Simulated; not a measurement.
# SnO2: stress in a strained cell, part 2 of 2

SnO2 is deformed so: zz strain of +3 %. What stress and forces result, by LAPW, PAW and all-electron datasets made for the crystal?

DFT PBE; a database cell (COD). «Crystal datasets» are all-electron PAW datasets made for this crystal. Earlier steps stand in the parts before.

### 5 All-electron PAW on datasets made for the crystal

input.yaml reads:

```yaml
crystal:
  lattice:
    - [4.73735, 0.0, 0.0]
    - [0.0, 4.73735, 0.0]
    - [0.0, 0.0, 3.281992]
  atoms:
    - { symbol: Sn, position: [0.0, 0.0, 0.0] }
    - { symbol: Sn, position: [0.5, 0.5, 0.5] }
    - { symbol: O, position: [0.30562, 0.30562, 0.0] }
    - { symbol: O, position: [0.19438, 0.80562, 0.5] }
    - { symbol: O, position: [0.69438, 0.69438, 0.0] }
    - { symbol: O, position: [0.80562, 0.19438, 0.5] }
kpoints:
  mp_grid: { grid: [4, 4, 6] }
scf:
  occupations: { method: fermi_dirac, width: 0.03 }
hamiltonian:
  xc: pbe
  pseudopotentials: { kind: all_electron, datasets: crystal }
output:
  forces: true
  stress: true
  eigenvalues: true
  efg: { contact_densities: true }
```

The run is started by

```sh
$ dft run input.yaml --threads 2 --pin off --max-ram 6144MiB --backend cpu --events-out ev --progress --plain --runs-dir out
```

What it wrote:

```text
hamiltonian.pseudopotentials.datasets: crystal makes datasets for this crystal and solves the spheres of its atoms anew in each pass: cutoff 440.0 eV, the density's 1760.0 eV; for an error of 0.50 meV an atom under PBE, 3.0 meV for the cell; an energy difference from a run of another recipe may be off by several times the error for the cell, under r2SCAN by more, where some 0.1 meV an atom stays at smaller errors; O in spheres of 0.915 Å, 6 of its electrons in bands; Sn in spheres of 1.127 Å, 14 of its electrons in bands, 8 on its site; only band paths and densities of states list, in semicore columns, the levels of the semicore shells that are solved separately: 4s of Sn, 4p of Sn
Sn: output.efg is read without spin–orbit coupling, which moves field gradients at and beside such atoms by some per cent and up to a factor of two; PAW files take it under magnetization.noncollinear and magnetization.spin_orbit
Engine: dft
Pseudopotentials: kind: all_electron
Pseudopotential: Sn, paw, valence charge 22, recommended cutoff 440 eV (normal), Koelling and Harmon's equation, gaussian nucleus
Pseudopotential: O, paw, valence charge 6, recommended cutoff 440 eV (normal), Koelling and Harmon's equation, gaussian nucleus
Functional definition: PBE
  parameter kappa = 0.804
  parameter beta = 0.06672455060314922
  exchange = pbe_x(kappa = kappa, mu = beta*pi^2/3)
  correlation = pbe_c(beta = beta)
Crystal: 6 atoms, lattice volume = 73.656 Å³
Basis set: ecut = 440 eV, 1535 PW (Γ), exchange–correlation on 72×72×48 points (8 copies of the dense FFT grid, shifted against one another)
Bands: 32, of which v1, the nominal top of the filled ones, is band 26 counted from 1 (25 counted from 0)
Symmetry: 16 space group operations
Space group: P42/mnm (ITA 136), of the structure as read, at distance tolerance 4.2e-5 Å
k-points: 24 of 96
Non-local potential: Sn, projectors of the file, l = 0: 1, l = 1: 1, l = 2: 2
Non-local potential: O, projectors of the file, l = 0: 1, l = 1: 2
PAW form: soft (Blöchl's): semilocal exchange-correlation on the pseudo side does not see the compensation charge
PAW one-centre angular grid: Sn, 590 points (default); XC on its mesh's 1797 points in the sphere
PAW one-centre angular grid: O, 110 points (default); XC on its mesh's 1915 points in the sphere
Initial density: superposition of atomic densities (neutral atoms: chi_scale 0, normalization atom)
Initial wavefunctions: pseudopotential atomic-orbital guess
Functional: x = pbe(κ = 0.804, μ = 0.2195149727645171), c = pbe(β = 0.06672455060314922)
iter 1 solved again at ethr=4.18e-2 eV; its pass at ethr=1.00e-1 eV (dr2=2.17e1 eV) is discarded
SCF iter   1: F=—  HF=-344378.132924 eV  |F-HF|=—  |Δ(HF+E_count)|=         —  Δρ=1.76e-1  dr2=2.18e1  ethr=4.18e-2  ⟨swp⟩=2.0  Hψ=3633  notcnv=0
preconditioner: auto → Resta (q_TF=auto, 2.574 Å⁻¹)  ε∞=3.6  [insulator: Δε(μ)=3.186 eV  Ē_g=19.289 eV  σ=0.030 eV  W_gap=1.00  n_scr=18 (ndim 8)  ℏωp=31.2 eV  f_vac=0.000  D(μ)=0.00/eV (n_scr^D=0)  ε∞_Penn≈3.6]
iter 2 solved again at ethr=1.57e-3 eV; its pass at ethr=4.18e-2 eV (dr2=8.18e-1 eV) is discarded
SCF iter   2: F=—  HF=-344372.325004 eV  |F-HF|=—  |Δ(HF+E_count)|=    5.81e0  Δρ=5.03e-2  dr2=8.15e-1  ethr=1.57e-3  ⟨swp⟩=3.0  Hψ=3496  notcnv=0  defer=3
SCF iter   3: F=—  HF=-344372.173980 eV  |F-HF|=—  |Δ(HF+E_count)|=   1.51e-1  Δρ=2.65e-2  dr2=2.90e-1  ethr=1.57e-3  ⟨swp⟩=2.3  Hψ=1543  notcnv=0  defer=1
SCF iter   4: F=—  HF=-344372.149781 eV  |F-HF|=—  |Δ(HF+E_count)|=   2.42e-2  Δρ=3.57e-3  dr2=4.45e-3  ethr=5.58e-4  ⟨swp⟩=4.0  Hψ=1944  notcnv=0  defer=6
SCF iter   5: F=—  HF=-344372.156285 eV  |F-HF|=—  |Δ(HF+E_count)|=   6.50e-3  Δρ=9.07e-4  dr2=3.04e-4  ethr=8.56e-6  ⟨swp⟩=3.7  Hψ=2098  notcnv=0  defer=7
SCF iter   6: F=—  HF=-344372.156275 eV  |F-HF|=—  |Δ(HF+E_count)|=   9.51e-6  Δρ=2.45e-4  dr2=3.06e-5  ethr=5.85e-7  ⟨swp⟩=3.2  Hψ=2234  notcnv=0  defer=4
SCF iter   7: F=—  HF=-344372.156266 eV  |F-HF|=—  |Δ(HF+E_count)|=   9.57e-6  Δρ=8.05e-5  dr2=4.25e-6  ethr=5.89e-8  ⟨swp⟩=3.1  Hψ=1807  notcnv=0  defer=3
SCF iter   8: F=—  HF=-344372.156270 eV  |F-HF|=—  |Δ(HF+E_count)|=   4.10e-6  Δρ=1.39e-5  dr2=1.18e-7  ethr=8.18e-9  ⟨swp⟩=3.1  Hψ=1774  notcnv=0  defer=3
SCF iter   9: F=-344372.156270 eV  HF=-344372.156270 eV  |F-HF|=7.57e-10  |Δ(HF+E_count)|=   6.19e-8  Δρ=2.37e-6  dr2=2.69e-9  ethr=2.26e-10  ⟨swp⟩=3.1  Hψ=1622  notcnv=0  defer=3
SCF 1 converged in 9 iterations: F = -344372.156269 eV  dr2 = 2.69e-9
  Residual-converged pass: ⟨swp⟩=3.0  Hψ=1537  notcnv=0  max |occ|·‖R‖ = 6.6e-6 eV (tolerance 6.7e-6 eV)  dr2=2.57e-9  dr2_onsite=8.79e-10  max |Δocc| = 4.0e-12
SCF converged after 9 iterations
Free energy (F): -344372.156269 eV
Harris-Foulkes:  -344372.156269 eV  (|F-HF|=7.57e-10)
Internal energy: -344372.156269 eV  (E = F + TS)
E sigma→0 (E₀):  -344372.156269 eV
Entropy (-TS):   -0.000000 eV (-0.000 meV/atom)
Past the cutoff: the bands carry plane waves up to 1.75 times it, of which those up to 1.5 times it add -0.000237 eV an atom, each by itself; the spheres take 0.000207 eV an atom off the energy for waves past 1.75 times it
By the cutoff:   a pressure is off by up to 0.008 GPa (1.2 times the spheres' own share and the shells' term, over an atom's volume, and 0.004 GPa: a bound that held against runs at twice the plane waves)
Past the cutoffs: a stress includes 0.0029 GPa for waves and charges beyond them, in addition to the slope of what the spheres take
In the spheres:  the bands' charges fall short by 9.6e-7 e at most (sound up to 1e-3), those of shells solved beside the bands by 2.8e-7 e (sound up to 5e-4)
Fermi energy:    11.744140 eV
--- Per-component energies (eV) ---
  The terms above E_closure are by the made datasets' own strengths, without shells solved beside the bands.
--- Forces (eV/Å), atoms counted from 1 ---
  atom   1  Sn     0.00000000    -0.00000000     0.00000000
  atom   2  Sn     0.00000000     0.00000000     0.00000000
  atom   3  O      0.11133961     0.11133961     0.00000000
  atom   4  O     -0.11133961     0.11133961     0.00000000
  atom   5  O     -0.11133961    -0.11133961     0.00000000
  atom   6  O      0.11133961    -0.11133961     0.00000000
  max |Σ_I F_I| component: 5.55e-17 eV/Å
--- Stress (GPa, compression-positive) ---
        5.220477       0.000000       0.000000
        0.000000       5.220477       0.000000
        0.000000       0.000000      -0.309480
  P = ⅓ Tr σ = 3.3772 GPa (33.772 kbar)
  It holds what live shells' own plane waves past their cutoff add
--- PAW observables at the nuclei: V_zz in 10²¹ V/m², potentials from the cell's mean, atoms counted from 1 ---
  atom   1  Sn V_zz =    +8.377651   η = 0.2478   by run symmetry: allowed
            electrostatic potential = -8173.554258 V   contact ρ = 1236150.796961 e/Å³
  atom   2  Sn V_zz =    +8.377651   η = 0.2478   by run symmetry: allowed
            electrostatic potential = -8173.554258 V   contact ρ = 1236150.796961 e/Å³
  atom   3  O  V_zz =   -10.824079   η = 0.1322   by run symmetry: allowed
            electrostatic potential = -626.778923 V   contact ρ = 2157.735537 e/Å³
  atom   4  O  V_zz =   -10.824079   η = 0.1322   by run symmetry: allowed
            electrostatic potential = -626.778923 V   contact ρ = 2157.735537 e/Å³
  atom   5  O  V_zz =   -10.824079   η = 0.1322   by run symmetry: allowed
            electrostatic potential = -626.778923 V   contact ρ = 2157.735537 e/Å³
  atom   6  O  V_zz =   -10.824079   η = 0.1322   by run symmetry: allowed
            electrostatic potential = -626.778923 V   contact ρ = 2157.735537 e/Å³
--- Band table (eV; the first three rows and the last of 24) ---
  k-point 0: bands = ["-9.7579", "-8.9924", "-8.8310", "-8.8061", "-8.8061", "-8.7836", "-8.7011", "-8.6226", "-8.5912", "-8.5912", "-7.4115", "-5.6237", "-5.6237", "-3.9253", "3.3107", "7.3337", "7.4663", "7.4663", "8.3516", "9.3606", "9.4730", "10.0253", "10.0253", "10.6123", "10.6123", "11.3309", "12.1573", "17.0184", "17.3176"]
  k-point 1: bands = ["-9.6528", "-8.9919", "-8.9919", "-8.9039", "-8.7929", "-8.7906", "-8.6922", "-8.6243", "-8.6171", "-8.6171", "-7.2449", "-5.2980", "-5.2980", "-4.1368", "3.3062", "7.2022", "7.6852", "7.6852", "7.8057", "8.5244", "9.2050", "9.2050", "9.2499", "10.6066", "10.6066", "11.1069", "13.6751", "17.4843", "18.3491"]
  k-point 2: bands = ["-9.4019", "-9.3032", "-9.3032", "-8.9487", "-8.6946", "-8.6707", "-8.6693", "-8.6577", "-8.6577", "-8.6316", "-6.6802", "-4.7852", "-4.6959", "-4.6959", "3.4882", "5.7776", "7.2115", "7.7878", "7.7878", "8.4038", "8.4038", "8.5036", "9.0160", "10.3725", "10.3725", "10.5091", "15.7173", "17.8141", "20.0225"]
  k-point 23: bands = ["-9.4492", "-9.4492", "-9.1523", "-9.1523", "-8.6792", "-8.6792", "-8.6412", "-8.6412", "-8.6151", "-8.6151", "-5.5679", "-5.5679", "-4.4890", "-4.4890", "3.4786", "3.4786", "6.4852", "6.4852", "8.8039", "8.8039", "9.0784", "9.0784", "10.4419", "10.4419", "10.5787", "10.5787", "15.8876", "15.8876", "20.1404"]
```

Run time: 5.8 s. Hardware: 2 threads of Intel Xeon 6975P-C (Granite Rapids), shared host; peak memory 0.78 GiB.

This run gives: pressure 3.38 GPa; gap on the k mesh 0.83 eV; largest force 0.157 eV/Å; Vzz Sn1 8.38 (η = 0.25), O3 -10.82 (η = 0.13) (10²¹ V/m²).

### 6 Side by side

Stress (GPa, compression positive):

| method | xx | yy | zz | yz | xz | xy |
| --- | --- | --- | --- | --- | --- | --- |
| LAPW | 5.22 | 5.22 | -0.31 | 0.00 | 0.00 | 0.00 |
| PAW | 5.26 | 5.26 | -0.28 | 0.00 | 0.00 | 0.00 |
| crystal datasets | 5.22 | 5.22 | -0.31 | 0.00 | 0.00 | 0.00 |

Forces (eV/Å):

| atom | LAPW x | LAPW y | LAPW z | PAW x | PAW y | PAW z | crystal datasets x | crystal datasets y | crystal datasets z |
| --- | --- | --- | --- | --- | --- | --- | --- | --- | --- |
| Sn1 | 0.000 | 0.000 | 0.000 | 0.000 | 0.000 | 0.000 | 0.000 | 0.000 | 0.000 |
| Sn2 | 0.000 | 0.000 | 0.000 | 0.000 | 0.000 | 0.000 | 0.000 | 0.000 | 0.000 |
| O3 | 0.111 | 0.111 | 0.000 | 0.110 | 0.110 | 0.000 | 0.111 | 0.111 | 0.000 |
| O4 | -0.111 | 0.111 | 0.000 | -0.110 | 0.110 | 0.000 | -0.111 | 0.111 | 0.000 |
| O5 | -0.111 | -0.111 | 0.000 | -0.110 | -0.110 | 0.000 | -0.111 | -0.111 | 0.000 |
| O6 | 0.111 | -0.111 | 0.000 | 0.110 | -0.110 | 0.000 | 0.111 | -0.111 | 0.000 |

| method | pressure (GPa) | gap on the k mesh (eV) | largest force (eV/Å) | Vzz Sn1 (10²¹ V/m²) | Vzz O3 (10²¹ V/m²) | SCF cycles, all passes |
| --- | --- | --- | --- | --- | --- | --- |
| LAPW | 3.38 | 0.83 | 0.158 | – | – | 8 |
| PAW | 3.41 | 0.82 | 0.155 | 8.08 | -10.97 | 6 |
| crystal datasets | 3.38 | 0.83 | 0.157 | 8.38 | -10.82 | 9 |

### 7 Results

The summary covers parts 1 to 2.

```
                                 quantity                                           value
                                 pressure  LAPW 3.38, PAW 3.41, crystal datasets 3.38 GPa
largest shear or deviatoric stress (LAPW)                                        3.69 GPa
```

**Reading.** The largest part of the stress beyond the pressure is 3.69 GPa in size, in the zz component; the atoms are carried along and not relaxed. No run of the undeformed cell stands beside it, so the pressure holds what the given cell had before the change. PAW: stress within 0.04 GPa of LAPW, forces within 2 meV/Å. Crystal datasets: stress within 0.01 GPa of LAPW, forces within 1 meV/Å.
